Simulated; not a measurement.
# AlN: W on a Al site, part 2 of 4

What does W on a Al site do to the electrons of AlN? The defect is relaxed in a supercell and its densities are compared with the perfect crystal's.

DFT PBE, scalar-relativistic, plane waves, PAW. Earlier steps stand in the parts before.

### Step 4. The neutral defect

Input file input.yaml:

```yaml
crystal:
  lattice:
    - [0.0, 6.551981, 6.551981]
    - [6.551981, 0.0, 6.551981]
    - [6.551981, 6.551981, 0.0]
  atoms:
    - { symbol: W, position: [-0.0002609142, 0.0004002123, -0.000851943], spin: 0.83 }
    - { symbol: Al, position: [0.0009374249, 0.0012602853, 0.3352965314] }
    - { symbol: Al, position: [0.0009466084, 0.0012985683, 0.6613862266] }
    - { symbol: Al, position: [0.000909203, 0.3363621942, 0.0002600367] }
    - { symbol: Al, position: [-0.0001766391, 0.3337406486, 0.3327174564] }
    - { symbol: Al, position: [0.0009301219, 0.3363243543, 0.6614806667] }
    - { symbol: Al, position: [0.0009302513, 0.6624224065, 0.0003036195] }
    - { symbol: Al, position: [0.0009567661, 0.6625500387, 0.3352404089] }
    - { symbol: Al, position: [0.0001834504, 0.6669410097, 0.6659058577] }
    - { symbol: Al, position: [0.3359030923, 0.0012574334, 0.0003036613] }
    - { symbol: Al, position: [0.3333970409, 0.0001432876, 0.3327356584] }
    - { symbol: Al, position: [0.335874157, 0.0013009489, 0.6615530038] }
    - { symbol: Al, position: [0.3333489366, 0.3337172077, -0.0008103816] }
    - { symbol: Al, position: [0.3333653965, 0.3337321449, 0.3327686979] }
    - { symbol: Al, position: [0.3336330943, 0.3340058679, 0.6656913484] }
    - { symbol: Al, position: [0.3358182625, 0.66254161, 0.0003495127] }
    - { symbol: Al, position: [0.3336576994, 0.6666497652, 0.3330396687] }
    - { symbol: Al, position: [0.33364505, 0.6666451054, 0.6656787354] }
    - { symbol: Al, position: [0.6620345906, 0.0012970567, 0.0003147172] }
    - { symbol: Al, position: [0.6621683963, 0.0013004836, 0.3352557031] }
    - { symbol: Al, position: [0.6665234427, 0.0005772081, 0.6659285566] }
    - { symbol: Al, position: [0.6620643376, 0.3362980649, 0.0003357797] }
    - { symbol: Al, position: [0.666310596, 0.3340071411, 0.333021462] }
    - { symbol: Al, position: [0.6662885915, 0.3340098784, 0.6656701106] }
    - { symbol: Al, position: [0.6664958366, 0.6669359403, -0.0004157656] }
    - { symbol: Al, position: [0.6663105754, 0.66665847, 0.3330156817] }
    - { symbol: Al, position: [0.6665180405, 0.6669374541, 0.6659392261] }
    - { symbol: "N", position: [0.2499932622, 0.2503315021, 0.2493603612] }
    - { symbol: "N", position: [0.2501414304, 0.2505192989, 0.5824798038] }
    - { symbol: "N", position: [0.2501226599, 0.2504924656, 0.9159090467] }
    - { symbol: "N", position: [0.2501656998, 0.583426312, 0.2495712235] }
    - { symbol: "N", position: [0.2497641821, 0.5837302129, 0.5827610974] }
    - { symbol: "N", position: [0.2501394255, 0.5834397216, 0.9158751923] }
    - { symbol: "N", position: [0.2501580174, 0.916867044, 0.2495268101] }
    - { symbol: "N", position: [0.2501566891, 0.9168517774, 0.5824712589] }
    - { symbol: "N", position: [0.2648852903, 0.9120199453, 0.9110731747], spin: 0.2 }
    - { symbol: "N", position: [0.5830756285, 0.2505271681, 0.2495512224] }
    - { symbol: "N", position: [0.5833678137, 0.2501456857, 0.5827435449] }
    - { symbol: "N", position: [0.5830713045, 0.2505154175, 0.9158766326] }
    - { symbol: "N", position: [0.5833784159, 0.5837265599, 0.2491595474] }
    - { symbol: "N", position: [0.5833621132, 0.5837225002, 0.5827424059] }
    - { symbol: "N", position: [0.5835618463, 0.5840277155, 0.9156798634] }
    - { symbol: "N", position: [0.5831144593, 0.9168400574, 0.249526832] }
    - { symbol: "N", position: [0.5836113065, 0.9166810218, 0.5830012477] }
    - { symbol: "N", position: [0.5836073287, 0.9166786653, 0.9156591916] }
    - { symbol: "N", position: [0.916537802, 0.2505029113, 0.2494965629] }
    - { symbol: "N", position: [0.916512569, 0.2505161367, 0.5824560703] }
    - { symbol: "N", position: [0.9115807571, 0.26542908, 0.9110151299], spin: 0.2 }
    - { symbol: "N", position: [0.9164970554, 0.5834671792, 0.2495248177] }
    - { symbol: "N", position: [0.916257586, 0.5840449677, 0.5829919715] }
    - { symbol: "N", position: [0.9162498454, 0.5840500298, 0.9156531371] }
    - { symbol: "N", position: [0.91169389, 0.9120584682, 0.2642602997], spin: 0.2 }
    - { symbol: "N", position: [0.9162708355, 0.9166901273, 0.5829907579] }
    - { symbol: "N", position: [0.9115736412, 0.9119370928, 0.9109156445], spin: 0.2 }
magnetization:
  spin_polarized: true
basis:
  ecutwfc: 420
  fft_grid_basis: typed
kpoints:
  mp_grid: { grid: [2, 2, 2] }
hamiltonian:
  xc: pbe
  pseudopotentials: { kind: paw }
scf:
  occupations: { method: gaussian, width: 0.05 }
output:
  forces: true
  stress: false
  eigenvalues: true
  bader: true
  write_density: true
  volumetric_format: npy
  populations: true
```

The run is started by

```sh
dft run input.yaml --threads 4 --pin off --max-ram 10240MiB --backend cpu --events-out ev --progress --plain --runs-dir out
```

The program printed:

```text
Warning: RAYON_NUM_THREADS=4 ignored (pool sized by the plan → 4); use --threads N
[... 10 set-up lines as earlier in the session ...]
Crystal: 54 atoms, lattice volume = 562.533 Å³
Basis set: ecut = 420 eV, 10969 PW (Γ), exchange–correlation on 128×128×128 points (8 copies of the dense FFT grid, shifted against one another)
Bands: 169, of which v1, the nominal top of the filled ones, is band 114 counted from 1 (113 counted from 0)
[... 2 set-up lines as earlier in the session ...]
Magnetic group: BNS 1.1 (UNI 1), of the structure as read, at distance tolerance 8.3e-5 Å
k-points: 8
[... 8 set-up lines as earlier in the session ...]
Starting moments: Σ|m| = 1.63 μB on 5 of 54 sites
[... 2 set-up lines as earlier in the session ...]
SCF iter   1: F=—  HF=-34808.828959 eV  |F-HF|=—  |Δ(HF+E_count)|=         —  Δρ=6.74e-2 (↑6.69e-2 ↓6.74e-2)  dr2=1.29e2  dr2_m=1.12e-1  M=1.751 μB ∫|m|=1.760 μB  β_m=0.30  ethr=3.10e-3  ⟨swp⟩=5.3  Hψ=10647  notcnv=0  defer=440
Mixer restart at iter 1: flushing history
preconditioner: auto → Kerker (q_TF=auto, 2.345 Å⁻¹)  [metal: Δε(μ)=0.061 eV  Ē_g=14.025 eV  σ=0.050 eV  W_gap=0.50  n_scr=112 (ndim 8)  ℏωp=23.2 eV  f_vac=0.000  D(μ)=11.76/eV (n_scr^D=64)]
spin=Collinear: Kerker preconditioning applied to the charge; magnetization (m = ρ↑ − ρ↓) channel mixes plain (no charge-response kernel on spin).
SCF iter   2: F=—  HF=-34792.499095 eV  |F-HF|=—  |Δ(HF+E_count)|=    1.63e1  Δρ=3.81e-2 (↑3.70e-2 ↓3.81e-2)  dr2=4.23e1  dr2_m=1.08e-1  M=2.000 μB ∫|m|=2.017 μB  β_m=0.48  ethr=3.10e-3  ⟨swp⟩=2.1  Hψ=4964  notcnv=0  defer=742
[... 1 line left out ...]
spin=Collinear: Resta preconditioning applied to the charge; magnetization (m = ρ↑ − ρ↓) channel mixes plain (no charge-response kernel on spin).
[... 7 lines left out ...]
SCF iter  10: F=—  HF=-34794.494593 eV  |F-HF|=—  |Δ(HF+E_count)|=   1.42e-6  Δρ=3.35e-6 (↑3.35e-6 ↓3.30e-6)  dr2=1.94e-7  dr2_m=1.62e-9  M=2.250 μB ∫|m|=2.378 μB  β_m=0.91  ethr=1.36e-9  ⟨swp⟩=2.0  Hψ=4422  notcnv=0  defer=782
SCF iter  11: F=—  HF=-34794.494593 eV  |F-HF|=—  |Δ(HF+E_count)|=   3.10e-8  Δρ=2.36e-6 (↑2.36e-6 ↓2.29e-6)  dr2=1.31e-7  dr2_m=1.25e-10  M=2.250 μB ∫|m|=2.378 μB  β_m=0.76  ethr=8.53e-11  ⟨swp⟩=2.0  Hψ=4400  notcnv=0  defer=782
SCF iter  12: F=-34794.494593 eV  HF=-34794.494593 eV  |F-HF|=2.28e-9  |Δ(HF+E_count)|=   2.99e-8  Δρ=3.97e-7 (↑3.97e-7 ↓2.93e-7)  dr2=4.04e-9  dr2_m=6.80e-11  M=2.250 μB ∫|m|=2.378 μB  ethr=4.41e-11  ⟨swp⟩=17.7  Hψ=18988  notcnv=0
SCF 1 converged in 12 iterations: F = -34794.494593 eV  dr2 = 4.04e-9
SCF converged after 12 iterations
Magnetization: 2.2500 μB (114.6250 up, 112.3750 down)
Absolute magnetization: 2.3824 μB (∫|ρ↑−ρ↓|, with the PAW one-centre terms)
Spin contamination: 0.0141 ħ² per cell (⟨S²⟩ above its minimum at these occupations)
Per-site moments (μB) at R_I (Å): [(0.8267845802618728, 0.8265783764730207), (0.004068757098261571, 0.7731237360625791), (0.004073708149773243, 0.7730816939162454), (0.004053666489563385, 0.7731057528219006), (0.00016534739372059046, 0.7793466307241484), (0.004093250192602791, 0.7732047784786228), (0.004068778449776389, 0.773157103088701), (0.004102934060614913, 0.7733010237592546), (0.0002070264514222936, 0.7788915884738931), (0.0040698500364507615, 0.7731537864748113), (0.00016470089846036288, 0.7793181719975437), (0.004107899950601921, 0.7732530456846216), (0.00016527557483242915, 0.7793336262134813), (0.0001643536466113362, 0.7792456107069692), (5.670476969193222e-5, 0.7793425272940462), (0.0041053001596669594, 0.7732754385049369), (5.715786989504534e-5, 0.7793313141671196), (5.839412088852146e-5, 0.7793085045967257), (0.004079881834689434, 0.7731473122965646), (0.004112602289519073, 0.7732790956000386), (0.00020753129900405248, 0.7788533409972417), (0.0041011311563699995, 0.7732323407865509), (5.6854287304964895e-5, 0.7793271066697429), (5.808270612994363e-5, 0.7793025497824426), (0.00020717876849851133, 0.7788747030205705), (5.884856483214019e-5, 0.7793295041022241), (0.00020889118206933284, 0.7788509148399684), (0.0006241867789413098, 0.7807302594239874), (0.00041273507687775954, 0.7778599247729266), (0.0004281258210551236, 0.7778679515889599), (0.0004219826241026245, 0.777844621485763), (0.0006236194599446151, 0.7788915884738931), (0.00042882005333143975, 0.7778540732488819), (0.0004353301006976957, 0.7778856863790374), (0.0004268791021612185, 0.7778610577441095), (0.028780238878812474, 0.7796231632694166), (0.00041554270160377765, 0.7778730625458024), (0.0006231427664209799, 0.7788533409972417), (0.00042304928790794135, 0.777884094690851), (0.0006224563395488416, 0.7788747030205705), (0.000620347291146983, 0.7788509148399684), (0.003837328348725704, 0.7732323407865509), (0.00042676356574848336, 0.7778669887031608), (0.003859918224182757, 0.7732530456846216), (0.003801000540021791, 0.7731473122965646), (0.00043370780105039244, 0.7779394063423546), (0.00042546856367418976, 0.7778837977413431), (0.02851587136199669, 0.779712441542986), (0.00043070908719505476, 0.777893604877208), (0.0038341424292603335, 0.7732047784786228), (0.003774051590971768, 0.7731057528219006), (0.028742659162751847, 0.7796158074542402), (0.00379447507742712, 0.7730816939162454), (0.028325050896621927, 0.779766735223084)]
Free energy (F): -34794.494593 eV
Harris-Foulkes:  -34794.494593 eV  (|F-HF|=2.28e-9)
Internal energy: -34794.487544 eV  (E = F + TS)
E sigma→0 (E₀):  -34794.491068 eV
Entropy (-TS):   -0.007049 eV (-0.131 meV/atom)
Fermi energy:    10.709713 eV
--- Per-component energies (eV) ---
  E_band       = 220.773731
  E_kinetic    = 4740.970035
  E_local      = -7517.772328  (includes V_loc(G=0)·N_el)
  E_nonlocal   = 1494.008129
  E_hartree    = 2690.274852
  E_xc         = -2976.919679
  E_vxc        = -3124.940685  (∫ρ·V_xc dr)
  E_paw        = -24166.993922  (= ΣΔE_a)
  E_vpaw       = -752.040500  (= ΣTr[D̂ρ^β])
  E_aug_tail   = 0.002593  (compensation charges beyond the density's cutoff)
  E_ewald      = -9058.057222
  E_smearing   = -0.007049  (= −TS)
  E_closure    = 0.000000  (closes the sum)
  Σ components = -34794.494593   (vs F -34794.494593, Δ=0.00e0)
--- Forces (eV/Å), atoms counted from 1 ---
  atom   1  W      0.00251148     0.00211329     0.00272873
  atom   2  Al    -0.00008780    -0.00350143     0.00267493
  atom   3  Al     0.00127535     0.00111530    -0.00079098
  atom   4  Al    -0.00023371     0.00107559    -0.00508458
  atom   5  Al     0.00150014    -0.00139254    -0.00441559
  atom   6  Al     0.00060865    -0.00102310    -0.00202309
  atom   7  Al    -0.00023420    -0.00308364    -0.00100175
  atom   8  Al     0.00226951    -0.00030153    -0.00343168
  atom   9  Al     0.00034174     0.00141130     0.00105142
  atom  10  Al     0.00134927    -0.00172484    -0.00114412
  atom  11  Al     0.00113684     0.00079144    -0.00243937
  atom  12  Al    -0.00172678     0.00045566    -0.00102822
  atom  13  Al    -0.00169825    -0.00154799     0.00172352
  atom  14  Al    -0.00047030     0.00167322     0.00025219
  atom  15  Al    -0.00007213     0.00114051     0.00255170
  atom  16  Al    -0.00365655     0.00172260     0.00176863
  atom  17  Al     0.00095919     0.00112800     0.00091823
  atom  18  Al    -0.00105395    -0.00018595     0.00124031
  atom  19  Al    -0.00282523     0.00011167     0.00039896
  atom  20  Al     0.00118608     0.00129394    -0.00041681
  atom  21  Al    -0.00010992    -0.00120178     0.00243235
  atom  22  Al     0.00114204    -0.00016047     0.00269510
  atom  23  Al     0.00084818     0.00141441     0.00119381
  atom  24  Al    -0.00065442    -0.00080847     0.00151944
  atom  25  Al    -0.00055344     0.00202336    -0.00013327
  atom  26  Al     0.00030647     0.00103648    -0.00421646
  atom  27  Al    -0.00093651    -0.00128014    -0.00072615
  atom  28  N     -0.00054340     0.00011504    -0.00015187
  atom  29  N      0.00019265    -0.00086312     0.00042895
  atom  30  N      0.00010025    -0.00024443     0.00215632
  atom  31  N     -0.00090294    -0.00319112    -0.00035276
  atom  32  N      0.00023852    -0.00075936    -0.00072046
  atom  33  N      0.00251748     0.00152480    -0.00096496
  atom  34  N      0.00009919     0.00147953     0.00019997
  atom  35  N     -0.00076217    -0.00122175     0.00117300
  atom  36  N     -0.00037143     0.00010663     0.00192453
  atom  37  N     -0.00135337    -0.00152558    -0.00130233
  atom  38  N      0.00077024    -0.00046785    -0.00105106
  atom  39  N      0.00001110     0.00078824    -0.00058248
  atom  40  N      0.00006480    -0.00108915     0.00069098
  atom  41  N      0.00007139    -0.00050932     0.00048803
  atom  42  N      0.00093380     0.00130528     0.00065769
  atom  43  N      0.00163583    -0.00222135     0.00132691
  atom  44  N     -0.00036886     0.00044379     0.00031046
  atom  45  N      0.00021364     0.00027014    -0.00178478
  atom  46  N      0.00217102     0.00017027     0.00110424
  atom  47  N      0.00088198    -0.00091087     0.00039754
  atom  48  N     -0.00134518     0.00026135     0.00200549
  atom  49  N     -0.00213601     0.00167741     0.00272685
  atom  50  N     -0.00133753     0.00030304     0.00197752
  atom  51  N     -0.00096980     0.00066419    -0.00041235
  atom  52  N      0.00118318     0.00247573    -0.00366122
  atom  53  N     -0.00239473    -0.00015599    -0.00187860
  atom  54  N      0.00028095    -0.00071184    -0.00100779
  max |Σ_I F_I| component: 8.59e-6 eV/Å
--- Band table (eV; the first three rows and the last of 16) ---
[... 4 lines left out ...]
--- Löwdin populations: 54 sites ---
  site symbol       q [e]    m [muB]
     0      W     12.9057     1.7718
     1     Al      1.9527     0.0178
     2     Al      1.9530     0.0180
     3     Al      1.9528     0.0178
     4     Al      1.9357     0.0013
     5     Al      1.9531     0.0181
     6     Al      1.9530     0.0180
     7     Al      1.9530     0.0181
     8     Al      1.9219     0.0020
     9     Al      1.9527     0.0178
    10     Al      1.9357     0.0013
    11     Al      1.9530     0.0181
    12     Al      1.9357     0.0013
    13     Al      1.9356     0.0013
    14     Al      1.9284     0.0006
    15     Al      1.9530     0.0181
    16     Al      1.9284     0.0006
    17     Al      1.9284     0.0006
    18     Al      1.9530     0.0181
    19     Al      1.9530     0.0182
    20     Al      1.9218     0.0020
    21     Al      1.9531     0.0182
    22     Al      1.9284     0.0006
    23     Al      1.9284     0.0006
    24     Al      1.9218     0.0020
    25     Al      1.9283     0.0006
    26     Al      1.9219     0.0020
    27      N      6.0143     0.0016
    28      N      6.0150     0.0007
    29      N      6.0150     0.0007
    30      N      6.0151     0.0007
    31      N      6.0148     0.0007
    32      N      6.0150     0.0007
    33      N      6.0151     0.0007
    34      N      6.0150     0.0007
    35      N      5.8811     0.0338
    36      N      6.0150     0.0007
    37      N      6.0148     0.0007
    38      N      6.0150     0.0007
    39      N      6.0148     0.0006
    40      N      6.0148     0.0006
    41      N      6.0235     0.0062
    42      N      6.0150     0.0007
    43      N      6.0236     0.0062
    44      N      6.0236     0.0061
    45      N      6.0150     0.0007
    46      N      6.0149     0.0007
    47      N      5.8808     0.0334
    48      N      6.0150     0.0007
    49      N      6.0235     0.0062
    50      N      6.0236     0.0060
    51      N      5.8810     0.0337
    52      N      6.0236     0.0061
    53      N      5.8804     0.0331
  spilling = 0.007667 (of n_electrons = 227.000000)
--- Bader charges: 54 sites ---
  site symbol  charge [e]  shift [e]    m [muB]
     0      W      1.6823     0.0020     1.5776
     1     Al      2.4246     0.0013     0.0070
     2     Al      2.4244     0.0013     0.0070
     3     Al      2.4245     0.0013     0.0070
     4     Al      2.4246     0.0012     0.0003
     5     Al      2.4245     0.0013     0.0071
     6     Al      2.4245     0.0013     0.0070
     7     Al      2.4245     0.0013     0.0071
     8     Al      2.4284     0.0012     0.0006
     9     Al      2.4246     0.0013     0.0070
    10     Al      2.4247     0.0012     0.0003
    11     Al      2.4244     0.0013     0.0071
    12     Al      2.4246     0.0012     0.0003
    13     Al      2.4247     0.0012     0.0003
    14     Al      2.4268     0.0012     0.0002
    15     Al      2.4245     0.0013     0.0071
    16     Al      2.4268     0.0012     0.0002
    17     Al      2.4268     0.0012     0.0002
    18     Al      2.4245     0.0013     0.0070
    19     Al      2.4245     0.0013     0.0071
    20     Al      2.4285     0.0012     0.0006
    21     Al      2.4244     0.0013     0.0071
    22     Al      2.4268     0.0012     0.0002
    23     Al      2.4268     0.0012     0.0002
    24     Al      2.4284     0.0012     0.0006
    25     Al      2.4268     0.0012     0.0002
    26     Al      2.4284     0.0012     0.0006
    27      N     -2.4353     0.0012    -0.0007
    28      N     -2.4430     0.0013     0.0062
    29      N     -2.4429     0.0013     0.0060
    30      N     -2.4431     0.0013     0.0062
    31      N     -2.4393     0.0013     0.0019
    32      N     -2.4430     0.0013     0.0061
    33      N     -2.4429     0.0013     0.0060
    34      N     -2.4429     0.0013     0.0062
    35      N     -2.1587     0.0004     0.1105
    36      N     -2.4431     0.0013     0.0062
    37      N     -2.4392     0.0013     0.0019
    38      N     -2.4430     0.0013     0.0062
    39      N     -2.4392     0.0013     0.0019
    40      N     -2.4392     0.0013     0.0019
    41      N     -2.4346     0.0014     0.0104
    42      N     -2.4430     0.0013     0.0062
    43      N     -2.4347     0.0014     0.0104
    44      N     -2.4347     0.0014     0.0103
    45      N     -2.4428     0.0013     0.0060
    46      N     -2.4429     0.0013     0.0061
    47      N     -2.1583     0.0004     0.1100
    48      N     -2.4430     0.0013     0.0061
    49      N     -2.4347     0.0014     0.0104
    50      N     -2.4346     0.0014     0.0103
    51      N     -2.1586     0.0004     0.1104
    52      N     -2.4347     0.0014     0.0103
    53      N     -2.1578     0.0004     0.1097
  estimated error of the sums over rays = 6.0e-4 e
```

Run time: 3.3 min. Hardware: 4 threads of Intel Xeon 6975P-C (Granite Rapids), shared host; peak memory 2.9 GiB.

Spin density, up less down.

Spin density, up less down in a lattice plane of the grid's cell (edges 9.27 and 9.27 Å, at 0.000 of the third edge), which holds W and Al.

Ten even steps from ' ' (-8.63 × 10⁻³ e/Å³) to '@' (217.39 × 10⁻³ e/Å³):
```
@@@@@@==                                    --%%
++%%**--      ..                      ..      ::
..::::::      ..                        ..      
    ....      ..                          ..    
                                                
                                                
                                                
                                                
                                                
                                                
                                                
                                                
                                                
                                      ......    
                                                
                                                
..                                      ........
++--..                                ..::--**##
@@%%==..                                ..==@@@@
@@@@%%::                                  ::%%@@
```
Columns run along the first of these edges and rows up along the second, over one cell in 24 and 20 even steps from the bottom left corner. Atoms in the plane (fractional): W at (1.00, 1.00), Al at (0.00, 0.34), Al at (0.00, 0.66), Al at (0.34, 0.00), Al at (0.33, 0.33), Al at (0.34, 0.66), Al at (0.66, 0.00), Al at (0.66, 0.34), Al at (0.67, 0.67).

*What does the spin density show?*

The supercell carries 2.2 μB. The unpaired spin is localised: about 90 % lies on the atoms within 3.2 Å of the site, which are 30 % of all atoms; mostly on the W atom at the site (60 %) and four N atoms 2.0 Å from the site (25 % together).

Density of the defect cell less that of the perfect one in a lattice plane of the grid's cell (edges 9.27 and 9.27 Å, at 0.000 of the third edge), which holds W and Al.

Ten even steps from ' ' (-0.25 e/Å³) to '@' (5.07 e/Å³):
```
@@@@++..                                      ==
..--::                                          
                                                
                                                
                                                
                                                
                                                
                                                
                                                
                                                
                                                
                                                
                                                
                                                
                                                
                                                
                                                
..                                        ..::--
@@==..                                    ..++@@
##@@--                                      --@@
```
Columns run along the first of these edges and rows up along the second, over one cell in 24 and 20 even steps from the bottom left corner. Atoms in the plane (fractional): W at (1.00, 1.00), Al at (0.00, 0.34), Al at (0.00, 0.66), Al at (0.34, 0.00), Al at (0.33, 0.33), Al at (0.34, 0.66), Al at (0.66, 0.00), Al at (0.66, 0.34), Al at (0.67, 0.67).

(Continued in part 3 of 4.)
